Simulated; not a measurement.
**ZrO2: Ti on a Zr site**

Aim: put Ti on a Zr site into a supercell of ZrO2 (Pnma host), relax it, and see where its spin, its levels and any extra charge sit.

Method: DFT PBE, scalar-relativistic, plane waves, PAW.

**1. The system as given**

Symmetry: Pnma, No. 62, orthorhombic system. Conventional cell: a = 7.666 Å, b = 3.448 Å, c = 5.426 Å, α = 90.00°, β = 90.00°, γ = 90.00°. Zr (site symmetry m) is surrounded by 7 O at 2.07 to 2.25 Å. Around O (site symmetry m) lie 4 Zr at 2.15 to 2.25 Å. O (site symmetry m) has 3 Zr at 2.07 to 2.12 Å in its first shell of neighbours.

Coordinates:

```cif
data_structure
_symmetry_space_group_name_H-M 'Pnma'
_symmetry_Int_Tables_number 62
_cell_length_a 7.6661
_cell_length_b 3.4478
_cell_length_c 5.4258
_cell_angle_alpha 90.000
_cell_angle_beta 90.000
_cell_angle_gamma 90.000
_cell_volume 143.41
loop_
_atom_site_label
_atom_site_type_symbol
_atom_site_symmetry_multiplicity
_atom_site_Wyckoff_symbol
_atom_site_fract_x
_atom_site_fract_y
_atom_site_fract_z
_atom_site_occupancy
Zr1 Zr 4 c 0.83043 0.25000 0.14395 1
O1 O 4 c 0.10998 0.25000 0.10845 1
O2 O 4 c 0.35664 0.75000 0.13095 1
```

The runs take a perfect supercell of 48 atoms; the defect goes to fractional position (0.830, 0.125, 0.072).

**2. The perfect supercell**

input.yaml

```yaml
crystal:
  lattice:
    - [7.666092, 0.0, 0.0]
    - [0.0, 6.895578, 0.0]
    - [0.0, 0.0, 10.851681]
  atoms:
    - { symbol: Zr, position: [0.830432, 0.125, 0.071977] }
    - { symbol: Zr, position: [0.830432, 0.125, 0.571977] }
    - { symbol: Zr, position: [0.830432, 0.625, 0.071977] }
    - { symbol: Zr, position: [0.830432, 0.625, 0.571977] }
    - { symbol: Zr, position: [0.330432, 0.125, 0.178023] }
    - { symbol: Zr, position: [0.330432, 0.125, 0.678023] }
    - { symbol: Zr, position: [0.330432, 0.625, 0.178023] }
    - { symbol: Zr, position: [0.330432, 0.625, 0.678023] }
    - { symbol: Zr, position: [0.669568, 0.375, 0.321977] }
    - { symbol: Zr, position: [0.669568, 0.375, 0.821977] }
    - { symbol: Zr, position: [0.669568, 0.875, 0.321977] }
    - { symbol: Zr, position: [0.669568, 0.875, 0.821977] }
    - { symbol: Zr, position: [0.169568, 0.375, 0.428023] }
    - { symbol: Zr, position: [0.169568, 0.375, 0.928023] }
    - { symbol: Zr, position: [0.169568, 0.875, 0.428023] }
    - { symbol: Zr, position: [0.169568, 0.875, 0.928023] }
    - { symbol: O, position: [0.10998, 0.125, 0.054223] }
    - { symbol: O, position: [0.10998, 0.125, 0.554223] }
    - { symbol: O, position: [0.10998, 0.625, 0.054223] }
    - { symbol: O, position: [0.10998, 0.625, 0.554223] }
    - { symbol: O, position: [0.356636, 0.375, 0.065475] }
    - { symbol: O, position: [0.356636, 0.375, 0.565475] }
    - { symbol: O, position: [0.356636, 0.875, 0.065475] }
    - { symbol: O, position: [0.356636, 0.875, 0.565475] }
    - { symbol: O, position: [0.856636, 0.375, 0.184525] }
    - { symbol: O, position: [0.856636, 0.375, 0.684525] }
    - { symbol: O, position: [0.856636, 0.875, 0.184525] }
    - { symbol: O, position: [0.856636, 0.875, 0.684525] }
    - { symbol: O, position: [0.60998, 0.125, 0.195777] }
    - { symbol: O, position: [0.60998, 0.125, 0.695777] }
    - { symbol: O, position: [0.60998, 0.625, 0.195777] }
    - { symbol: O, position: [0.60998, 0.625, 0.695777] }
    - { symbol: O, position: [0.39002, 0.375, 0.304223] }
    - { symbol: O, position: [0.39002, 0.375, 0.804223] }
    - { symbol: O, position: [0.39002, 0.875, 0.304223] }
    - { symbol: O, position: [0.39002, 0.875, 0.804223] }
    - { symbol: O, position: [0.143364, 0.125, 0.315475] }
    - { symbol: O, position: [0.143364, 0.125, 0.815475] }
    - { symbol: O, position: [0.143364, 0.625, 0.315475] }
    - { symbol: O, position: [0.143364, 0.625, 0.815475] }
    - { symbol: O, position: [0.643364, 0.125, 0.434525] }
    - { symbol: O, position: [0.643364, 0.125, 0.934525] }
    - { symbol: O, position: [0.643364, 0.625, 0.434525] }
    - { symbol: O, position: [0.643364, 0.625, 0.934525] }
    - { symbol: O, position: [0.89002, 0.375, 0.445777] }
    - { symbol: O, position: [0.89002, 0.375, 0.945777] }
    - { symbol: O, position: [0.89002, 0.875, 0.445777] }
    - { symbol: O, position: [0.89002, 0.875, 0.945777] }
basis:
  ecutwfc: 420
  fft_grid_basis: typed
kpoints:
  mp_grid: { grid: [2, 2, 1] }
hamiltonian:
  xc: pbe
  pseudopotentials: { kind: paw }
scf:
  occupations: { method: gaussian, width: 0.05 }
output:
  forces: true
  stress: false
  eigenvalues: true
  bader: false
  write_density: true
  volumetric_format: npy
```

Launch:

```console
> dft run input.yaml --threads 4 --pin off --max-ram 10240MiB --backend cpu --events-out ev --progress --plain --runs-dir out
```

Log (excerpt; [...] marks lines left out):

```text
Warning: RAYON_NUM_THREADS=4 ignored (pool sized by the plan → 4); use --threads N
[...]
Pseudopotentials: kind: paw
Pseudopotential: Zr, paw, valence charge 12, recommended cutoff 420 eV (normal), Zr.paw
Pseudopotential: O, paw, valence charge 6, recommended cutoff 420 eV (normal), O.paw
Functional definition: PBE
[...]
Crystal: 48 atoms, lattice volume = 573.643 Å³
Basis set: ecut = 420 eV, 11187 PW (Γ), exchange–correlation on 108×96×150 points (8 copies of the dense FFT grid, shifted against one another)
Bands: 240, of which v1, the nominal top of the filled ones, is band 192 counted from 1 (191 counted from 0)
Symmetry: 32 space group operations
Space group: Pnma (ITA 62), of the structure as read, at distance tolerance 8.3e-5 Å
[...]
SCF iter   7: F=-85183.330975 eV  HF=-85183.330975 eV  |F-HF|=9.51e-8  |Δ(HF+E_count)|=   4.54e-7  Δρ=3.83e-6  dr2=5.39e-8  ethr=2.60e-11  ⟨swp⟩=9.0  Hψ=3414  notcnv=0
[...]
SCF converged after 7 iterations
Free energy (F): -85183.330975 eV
[...]
E sigma→0 (E₀):  -85183.330975 eV
Fermi energy:    12.061747 eV
[...]
--- Forces (eV/Å), atoms counted from 1 ---
  atom   1  Zr    -0.03801982     0.00000000    -0.02187765
  atom   2  Zr    -0.03801982     0.00000000    -0.02187765
  atom   3  Zr    -0.03801982    -0.00000000    -0.02187765
  atom   4  Zr    -0.03801982     0.00000000    -0.02187765
  atom   5  Zr    -0.03801982    -0.00000000     0.02187765
  atom   6  Zr    -0.03801982    -0.00000000     0.02187765
  atom   7  Zr    -0.03801982    -0.00000000     0.02187765
  atom   8  Zr    -0.03801982     0.00000000     0.02187765
[...]
--- Band table (eV) ---
[...]
```

It took 18 s on 4 threads of Arm Neoverse N1, shared host; peak memory 2.6 GiB.

**3. Relaxing the defect cell**

Atoms within 3.2 Å of the site are nudged at random by about 0.03 Å, and the nearest get small starting moments, so that symmetry and spin can break.

Edit input.yaml of step 2 so:

```diff
@@ -6,3 +6,3 @@
   atoms:
-    - { symbol: Zr, position: [0.830432, 0.125, 0.071977] }
+    - { symbol: Ti, position: [0.8312646744, 0.1191193786, 0.0749063739], spin: 0.5 }
     - { symbol: Zr, position: [0.830432, 0.125, 0.571977] }
@@ -22,3 +22,3 @@
     - { symbol: Zr, position: [0.169568, 0.875, 0.928023] }
-    - { symbol: O, position: [0.10998, 0.125, 0.054223] }
+    - { symbol: O, position: [0.1066731684, 0.1299894104, 0.0543803221], spin: 0.5 }
     - { symbol: O, position: [0.10998, 0.125, 0.554223] }
@@ -30,7 +30,7 @@
     - { symbol: O, position: [0.356636, 0.875, 0.565475] }
-    - { symbol: O, position: [0.856636, 0.375, 0.184525] }
+    - { symbol: O, position: [0.8587679068, 0.3743229579, 0.1882437333], spin: 0.5 }
     - { symbol: O, position: [0.856636, 0.375, 0.684525] }
-    - { symbol: O, position: [0.856636, 0.875, 0.184525] }
+    - { symbol: O, position: [0.8627963479, 0.8767417436, 0.1858319034], spin: 0.5 }
     - { symbol: O, position: [0.856636, 0.875, 0.684525] }
-    - { symbol: O, position: [0.60998, 0.125, 0.195777] }
+    - { symbol: O, position: [0.6119026413, 0.1277076391, 0.194044665], spin: 0.5 }
     - { symbol: O, position: [0.60998, 0.125, 0.695777] }
@@ -47,3 +47,3 @@
     - { symbol: O, position: [0.643364, 0.125, 0.434525] }
-    - { symbol: O, position: [0.643364, 0.125, 0.934525] }
+    - { symbol: O, position: [0.6498676504, 0.1263832324, 0.9335090605], spin: 0.5 }
     - { symbol: O, position: [0.643364, 0.625, 0.434525] }
@@ -51,5 +51,7 @@
     - { symbol: O, position: [0.89002, 0.375, 0.445777] }
-    - { symbol: O, position: [0.89002, 0.375, 0.945777] }
+    - { symbol: O, position: [0.8910856781, 0.3714998763, 0.9464783879] }
     - { symbol: O, position: [0.89002, 0.875, 0.445777] }
-    - { symbol: O, position: [0.89002, 0.875, 0.945777] }
+    - { symbol: O, position: [0.8919551752, 0.8782870746, 0.9458479489] }
+magnetization:
+  spin_polarized: true
 basis:
@@ -67,5 +69,10 @@
   stress: false
-  eigenvalues: true
+  eigenvalues: false
   bader: false
-  write_density: true
+  write_density: false
   volumetric_format: npy
+  populations: true
+relax:
+  adjacent_minimum: "off"
+  max_steps: 30
+  f_tol: 0.05
```

Launch:

```console
> dft run input.yaml --threads 4 --pin off --max-ram 10240MiB --backend cpu --events-out ev --progress --plain --runs-dir out
```

Log:

```text
settings of this run that can trade accuracy for cost: output.eigenvalues: false. Do not mix this run's numbers with those of runs without the same settings; the input reference describes each key
Warning: RAYON_NUM_THREADS=4 ignored (pool sized by the plan → 4); use --threads N
Engine: dft, aarch64-unknown-linux-gnu
[... 1 set-up line as earlier in the session ...]
Pseudopotential: Ti, paw, valence charge 12, recommended cutoff 420 eV (normal), Ti.paw
[... 3 set-up lines as earlier in the session ...]
  parameter kappa = 0.804
  parameter beta = 0.06672455060314922
  exchange = pbe_x(kappa = kappa, mu = beta*pi^2/3)
  correlation = pbe_c(beta = beta)
Crystal: 48 atoms, lattice volume = 573.643 Å³
Basis set: ecut = 420 eV, 11187 PW (Γ), exchange–correlation on 108×96×150 points (8 copies of the dense FFT grid, shifted against one another)
Bands: 242, of which v1, the nominal top of the filled ones, is band 192 counted from 1 (191 counted from 0)
Symmetry: 1 space group operations
Space group: P1 (ITA 1), of the structure as read, at distance tolerance 8.3e-5 Å
Magnetic group: BNS 1.1 (UNI 1), of the structure as read, at distance tolerance 8.3e-5 Å
k-points: 4
Non-local potential: Ti, projectors of the file, l = 0: 3, l = 1: 2, l = 2: 3, l = 3: 1
Non-local potential: Zr, projectors of the file, l = 0: 3, l = 1: 2, l = 2: 2, l = 3: 2
Non-local potential: O, projectors of the file, l = 0: 2, l = 1: 2, l = 2: 1
PAW form: soft (Blöchl's): semilocal exchange-correlation on the pseudo side does not see the compensation charge
PAW one-centre angular grid: Ti, 590 points (default); XC on 64 Gauss nodes
PAW one-centre angular grid: Zr, 590 points (default); XC on 64 Gauss nodes
PAW one-centre angular grid: O, 110 points (default); XC on 64 Gauss nodes
Initial density: superposition of atomic densities (chi_scale 0.1, normalization cell, long waves kept (reshape's long-wave potential 0.16 eV rms))
Starting moments: Σ|m| = 3 μB on 6 of 48 sites
Initial wavefunctions: pseudopotential atomic-orbital guess
Functional: x = pbe(κ = 0.804, μ = 0.2195149727645171), c = pbe(β = 0.06672455060314922)
SCF iter   1: F=—  HF=-83491.974650 eV  |F-HF|=—  |Δ(HF+E_count)|=         —  Δρ=3.39e-2 (↑3.39e-2 ↓2.89e-2)  dr2=2.44e1  dr2_m=7.74e-1  M=0.000 μB ∫|m|=0.937 μB  β_m=0.30  ethr=3.10e-3  ⟨swp⟩=5.5  Hψ=7208  notcnv=0  defer=24
Mixer restart at iter 1: flushing history
preconditioner: auto → Resta (q_TF=auto, 2.552 Å⁻¹)  ε∞=4.1  [insulator: Δε(μ)=1.788 eV  Ē_g=16.408 eV  σ=0.050 eV  W_gap=1.00  n_scr=158 (ndim 8)  ℏωp=28.8 eV  f_vac=0.000  D(μ)=0.00/eV (n_scr^D=0)  ε∞_Penn≈4.1]
spin=Collinear: Resta preconditioning applied to the charge; magnetization (m = ρ↑ − ρ↓) channel mixes plain (no charge-response kernel on spin).
SCF iter   2: F=—  HF=-83490.324750 eV  |F-HF|=—  |Δ(HF+E_count)|=    1.65e0  Δρ=2.19e-2 (↑2.14e-2 ↓2.19e-2)  dr2=9.80e0  dr2_m=4.68e-1  M=0.000 μB ∫|m|=0.638 μB  β_m=0.52  ethr=3.10e-3  ⟨swp⟩=3.0  Hψ=3082  notcnv=0  defer=343
SCF iter   3: F=—  HF=-83496.298737 eV  |F-HF|=—  |Δ(HF+E_count)|=    5.97e0  Δρ=8.82e-3 (↑8.28e-3 ↓8.82e-3)  dr2=1.69e0  dr2_m=6.29e-2  M=0.000 μB ∫|m|=0.238 μB  β_m=0.63  ethr=2.55e-3  ⟨swp⟩=2.2  Hψ=2890  notcnv=0  defer=346
SCF iter   4: F=—  HF=-83497.063732 eV  |F-HF|=—  |Δ(HF+E_count)|=   7.65e-1  Δρ=3.79e-3 (↑3.79e-3 ↓3.50e-3)  dr2=1.91e-1  dr2_m=6.06e-4  M=0.000 μB ∫|m|=0.039 μB  β_m=0.69  ethr=4.39e-4  ⟨swp⟩=3.0  Hψ=3448  notcnv=0  defer=349
SCF iter   5: F=—  HF=-83497.178777 eV  |F-HF|=—  |Δ(HF+E_count)|=         —  Δρ=1.42e-3 (↑1.42e-3 ↓1.38e-3)  dr2=5.05e-2  dr2_m=1.08e-4  M=0.000 μB ∫|m|=0.017 μB  β_m=0.69  ethr=4.96e-5  ⟨swp⟩=2.0  Hψ=3072  notcnv=0  defer=353
SCF iter   6: F=—  HF=-83497.194236 eV  |F-HF|=—  |Δ(HF+E_count)|=   1.55e-2  Δρ=4.81e-4 (↑4.79e-4 ↓4.81e-4)  dr2=5.04e-3  dr2_m=3.19e-5  M=0.000 μB ∫|m|=0.003 μB  β_m=0.83  ethr=1.31e-5  ⟨swp⟩=2.0  Hψ=2926  notcnv=0  defer=353
[... 109 lines left out ...]
    - { symbol: O, position: [0.10934789908462146, 0.6251012632394213, 0.056171035127708935] }
    - { symbol: O, position: [0.11110189553221024, 0.6250715567157774, 0.554359958103909] }
    - { symbol: O, position: [0.3541555942273017, 0.3729621604648535, 0.06639932669562813] }
    - { symbol: O, position: [0.3587321946746677, 0.3750073967494335, 0.567409301319752] }
    - { symbol: O, position: [0.35413235772260215, 0.8772429531411016, 0.06639721470674814] }
    - { symbol: O, position: [0.3587251894268551, 0.8751498860992497, 0.5674089710713078] }
    - { symbol: O, position: [0.8535747461703442, 0.35918756538969226, 0.17572079518778863] }
    - { symbol: O, position: [0.8567185497960945, 0.375282782643355, 0.6828074755048542] }
    - { symbol: O, position: [0.8535947473279387, 0.8909852981444568, 0.17573130937987583] }
    - { symbol: O, position: [0.8566992396137343, 0.8748654122566881, 0.6828119451206087] }
    - { symbol: O, position: [0.6091574250871642, 0.12507782525223823, 0.19416619221294543] }
    - { symbol: O, position: [0.6121827560456428, 0.12508666496179874, 0.7010234940610972] }
    - { symbol: O, position: [0.6164711095315103, 0.625086898016854, 0.19543374949518608] }
    - { symbol: O, position: [0.6115760450297347, 0.6250627678584219, 0.6976618396241792] }
    - { symbol: O, position: [0.3925200607529032, 0.3773203624219696, 0.30493765867848877] }
    - { symbol: O, position: [0.3912345294051688, 0.37281241154311284, 0.8071745994577783] }
    - { symbol: O, position: [0.39251473766635603, 0.8728907083787848, 0.3049303566125013] }
    - { symbol: O, position: [0.39122824338867823, 0.8772979592260184, 0.8071777020580411] }
    - { symbol: O, position: [0.14620730960597797, 0.12511678604715057, 0.3169440784835219] }
    - { symbol: O, position: [0.1410573153599703, 0.12506039474621142, 0.8154744099050074] }
    - { symbol: O, position: [0.14231033271177568, 0.6251169776333372, 0.31448436927441925] }
    - { symbol: O, position: [0.14403952754945235, 0.6250537601336685, 0.8160456819224688] }
    - { symbol: O, position: [0.6427083378634412, 0.1250484212907593, 0.43498256237974753] }
    - { symbol: O, position: [0.6566658972503318, 0.1251154796177883, 0.945115196044923] }
    - { symbol: O, position: [0.6451426677067333, 0.625055386022107, 0.4330894913207974] }
    - { symbol: O, position: [0.6379374921256395, 0.625096114155416, 0.9359344181599308] }
    - { symbol: O, position: [0.8923053447846937, 0.37408245419074193, 0.44276516340750527] }
    - { symbol: O, position: [0.8902767572190848, 0.38086893214431156, 0.9431898513697445] }
    - { symbol: O, position: [0.8923068355473, 0.8760458136275014, 0.4427724671219405] }
    - { symbol: O, position: [0.8902623521213039, 0.8693023189913421, 0.9431894736942081] }
--- Löwdin populations: 48 sites ---
  site symbol       q [e]    m [muB]
     0     Ti     10.6112    -0.0000
     1     Zr     10.5545    -0.0000
     2     Zr     10.5572    -0.0000
     3     Zr     10.5570    -0.0000
     4     Zr     10.5584     0.0000
     5     Zr     10.5586     0.0000
     6     Zr     10.5511    -0.0000
     7     Zr     10.5557    -0.0000
     8     Zr     10.5523     0.0000
     9     Zr     10.5518    -0.0000
    10     Zr     10.5524    -0.0000
    11     Zr     10.5518    -0.0000
    12     Zr     10.5569     0.0000
    13     Zr     10.5586    -0.0000
    14     Zr     10.5569     0.0000
    15     Zr     10.5586    -0.0000
    16      O      6.6993    -0.0000
    17      O      6.6850    -0.0000
    18      O      6.6838     0.0000
    19      O      6.6886    -0.0000
    20      O      6.6481     0.0000
    21      O      6.6539    -0.0000
    22      O      6.6481     0.0000
    23      O      6.6539    -0.0000
    24      O      6.6443    -0.0000
    25      O      6.6513     0.0000
    26      O      6.6445     0.0000
    27      O      6.6513     0.0000
    28      O      6.6859     0.0000
    29      O      6.6867     0.0000
    30      O      6.6885     0.0000
    31      O      6.6862    -0.0000
    32      O      6.6857     0.0000
    33      O      6.6929     0.0000
    34      O      6.6857     0.0000
    35      O      6.6929     0.0000
    36      O      6.6454     0.0000
    37      O      6.6486     0.0000
    38      O      6.6567    -0.0000
    39      O      6.6519     0.0000
    40      O      6.6542     0.0000
    41      O      6.6470     0.0000
    42      O      6.6589     0.0000
    43      O      6.6448    -0.0000
    44      O      6.6899    -0.0000
    45      O      6.6804     0.0000
    46      O      6.6899     0.0000
    47      O      6.6804     0.0000
  spilling = 0.004304 (of n_electrons = 384.000000)
settings of this run that can trade accuracy for cost: output.eigenvalues: false. Do not mix this run's numbers with those of runs without the same settings; the input reference describes each key
```

Wall time 4.5 min (4 threads of Arm Neoverse N1, shared host); peak memory 3 GiB.

| step | energy from step 1 (eV) | largest force component (eV/Å) |
| --- | --- | --- |
| 1 | 0.000 | 1.345 |
| 2 | -0.288 | 0.569 |
| 3 | -0.349 | 0.305 |
| 4 | -0.400 | 0.220 |
| 5 | -0.405 | 0.046 |
| 6 | -0.405 | 0.046 |

[end of part 1 of 4]
